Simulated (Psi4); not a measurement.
# BrCl (bromine chloride) at M06-L/def2-TZVPPD

Aim: the vertical electron affinity of BrCl (bromine chloride) at M06-L/def2-TZVPPD, from 2 runs. 

The results are computed with Psi4 1.11.

**Measured values to compare with.**

NIST CCCBDB quotes, for the gas: dipole moment 0.52 D.

The runs below are set against these values where they give the same quantity.

## (1) The molecule

The species is BrCl (2 atoms), meant as a singlet with charge 0. As SMILES, `ClBr`. Geometry: the measured bond length.

Bond lengths: Cl1–Br2 2.136 Å.

## (2) A single-point energy at M06-L/def2-TZVPPD

run_ase.py

```python
import numpy as np
from ase.calculators.psi4 import Psi4
from ase import Atoms

atoms = Atoms(['Cl', 'Br'], positions=[
    [0.000000, 0.000000, 0.000000],
    [0.000000, 0.000000, 2.136065],
])
calc = Psi4(atoms=atoms, method='m06-l', basis='def2-TZVPPD', memory='1600MB', num_threads=1, charge=0, multiplicity=1, label='calc')
calc.psi4.set_options({'puream': True, 'e_convergence': 1e-09, 'd_convergence': 1e-08, 'scf_type': 'pk', 'dft_radial_points': 99, 'dft_spherical_points': 590})
atoms.calc = calc

print(f'energy: {atoms.get_potential_energy():.6f} eV')
```

Launch:

```
$ python run_ase.py
```

calc.dat:

```text
[...]
  Running in c1 symmetry.
[...]
  Nuclear repulsion =  147.402087646513593
[...]
  Multiplicity = 1
[...]
  Nalpha       = 26
  Nbeta        = 26
[...]
    Number of basis functions: 108
[...]
   @RKS iter   1: -3033.92605695883003   -1.19906e+00   1.44718e-02 ADIIS/DIIS
[...]
   @RKS iter  11: -3034.24873613869067   -3.59250e-11   4.91052e-09 DIIS
[...]
    Orbital Energies [Eh]
    ---------------------
    Doubly Occupied:
       1A   -482.167514     2A   -101.214495     3A    -62.423463
       4A    -56.132234     5A    -56.125453     6A    -56.125453
       7A     -9.442121     8A     -8.745500     9A     -7.153675
      10A     -7.139776    11A     -7.139776    12A     -6.525840
      13A     -6.503240    14A     -6.503240    15A     -2.594170
      16A     -2.589142    17A     -2.589142    18A     -2.572490
      19A     -2.572490    20A     -0.855971    21A     -0.708687
      22A     -0.426508    23A     -0.354937    24A     -0.354937
      25A     -0.265161    26A     -0.265161
[...]
  @RKS Final Energy: -3034.24873613869067
   => Energetics <=
    Nuclear Repulsion Energy =            147.4020876465135927
    One-Electron Energy =               -4511.0518283385881659
    Two-Electron Energy =                1448.9280387126282221
    DFT Exchange-Correlation Energy =    -119.5270341592443373
    Empirical Dispersion Energy =           0.0000000000000000
    VV10 Nonlocal Energy =                  0.0000000000000000
    Total Energy =                      -3034.2487361386906741
[...]
 Multipole Moments:
 ------------------------------------------------------------------------------------
     Multipole            Electronic (a.u.)      Nuclear  (a.u.)        Total (a.u.)
 ------------------------------------------------------------------------------------
 L = 1.  Multiply by 2.5417464519 to convert [e a0] to [Debye]
 Dipole X            :         -0.0000000            0.0000000           -0.0000000
 Dipole Y            :          0.0000000            0.0000000            0.0000000
 Dipole Z            :          4.4115747           -4.1717849            0.2397898
 Magnitude           :                                                    0.2397898
[...]
```

On the terminal:

```text
energy: -82566.113653 eV
```

It took 13 s on 1 thread of Intel Xeon 6975P-C (Granite Rapids), shared host; peak memory 0.64 GiB.

## (3) The doublet anion: energy and gradient at UM06-L/def2-TZVPPD

job.py

```python
import psi4

psi4.set_memory('1600 MB')
psi4.set_num_threads(1)
psi4.set_output_file('run.log', False)

m = psi4.geometry("""
-1 2
Cl     0.000000     0.000000     0.000000
Br     0.000000     0.000000     2.136065
symmetry c1
no_reorient
no_com
""")

psi4.set_options({
    'basis': 'def2-TZVPPD',
    'reference': 'uks',
    'puream': True,
    'e_convergence': 1e-09,
    'd_convergence': 1e-08,
    'scf_type': 'pk',
    'dft_radial_points': 99,
    'dft_spherical_points': 590,
    'maxiter': 100,
})

e, wfn = psi4.gradient('m06-l', molecule=m, return_wfn=True)
psi4.oeprop(wfn, 'DIPOLE', 'MAYER_INDICES', 'MULLIKEN_CHARGES', title='M06-L')
print('gradient / Eh bohr^-1')
print(e.np.round(6))
print(f'energy = {wfn.energy():.10f} Eh')
```

Launch:

```
$ python job.py
```

run.log, shortened:

```text
[...]
  Running in c1 symmetry.
[...]
  Nuclear repulsion =  147.402087646513593
[...]
  Multiplicity = 2
[...]
  Nalpha       = 27
  Nbeta        = 26
[...]
    Number of basis functions: 108
[...]
   @UKS iter   1: -3033.81825793391044   -1.09126e+00   1.54535e-02 DIIS/ADIIS
[...]
   @UKS iter  14: -3034.28235339501180   -1.36424e-11   8.54614e-09 DIIS
[...]
   @S^2 Observed:                7.533826928E-01
[...]
  @UKS Final Energy: -3034.28235339501180
   => Energetics <=
    Nuclear Repulsion Energy =            147.4020876465135927
    One-Electron Energy =               -4525.0900589877683160
    Two-Electron Energy =                1463.2085364364938869
    DFT Exchange-Correlation Energy =    -119.8029184902511162
    Empirical Dispersion Energy =           0.0000000000000000
    VV10 Nonlocal Energy =                  0.0000000000000000
    Total Energy =                      -3034.2823533950117962
  UHF NO Occupations:
  HONO-2 :   25  A 1.9997513
  HONO-1 :   26  A 1.9993272
[...]
  -Total Gradient:
     Atom            X                  Y                   Z
    ------   -----------------  -----------------  -----------------
       1       -0.000000000000    -0.000000000000     0.131925619892
       2        0.000000000001    -0.000000000002    -0.132001138008
[...]
 Multipole Moments:
 ------------------------------------------------------------------------------------
     Multipole            Electronic (a.u.)      Nuclear  (a.u.)        Total (a.u.)
 ------------------------------------------------------------------------------------
 L = 1.  Multiply by 2.5417464519 to convert [e a0] to [Debye]
 Dipole X            :          0.0000000            0.0000000            0.0000000
 Dipole Y            :         -0.0000000            0.0000000           -0.0000000
 Dipole Z            :       -143.5873097          141.2802243           -2.3070855
 Magnitude           :                                                    2.3070855
[...]
  Mulliken Charges: (a.u.)
   Center  Symbol    Alpha    Beta     Spin     Total
       1    CL     8.93942  8.55564  0.38377 -0.49506
       2    BR    18.06058 17.44436  0.61623 -0.50494
   Total alpha = 27.00000, Total beta = 26.00000, Total charge = -1.00000
  Mayer Bond Indices:
  Total Bond Index:
  Irrep: 1 Size: 2 x 2
                 1                   2
[...]
```

Standard output:

```text
gradient / Eh bohr^-1
[[-0.       -0.        0.131926]
 [ 0.       -0.       -0.132001]]
energy = -3034.2823533950 Eh
```

Wall time 26 s (1 thread of Intel Xeon 6975P-C (Granite Rapids), shared host); peak memory 0.61 GiB.

## (4) Summary of results

Level: M06-L/def2-TZVPPD.

```
                                         quantity           value
                       singlet BrCl: total energy  -3034.24874 Eh
                      singlet BrCl: dipole moment          0.61 D
                        singlet BrCl: HOMO energy        -7.22 eV
                        singlet BrCl: LUMO energy        -3.95 eV
                      singlet BrCl: HOMO–LUMO gap         3.26 eV
                      doublet anion: total energy  -3034.28235 Eh
doublet anion: HOMO energy (highest over α and β)         1.92 eV
 doublet anion: LUMO energy (lowest over α and β)         3.04 eV
                              doublet anion: ⟨S²⟩           0.753
          doublet anion: largest force on an atom      6.788 eV/Å
vertical electron affinity (to the doublet anion)        0.915 eV
```

What this shows: At fixed nuclei the extra electron is bound by 0.91 eV (21.1 kcal/mol). At M06-L/def2-TZVPPD: The measured dipole moment is 0.52 D (NIST CCCBDB); the computed value is 0.09 D (17 %) too high. The HOMO (doublet anion) lies at positive energy, 1.92 eV, from the functional's self-interaction, a short basis or an electron that isn't bound; only total energies against the neutral tell.
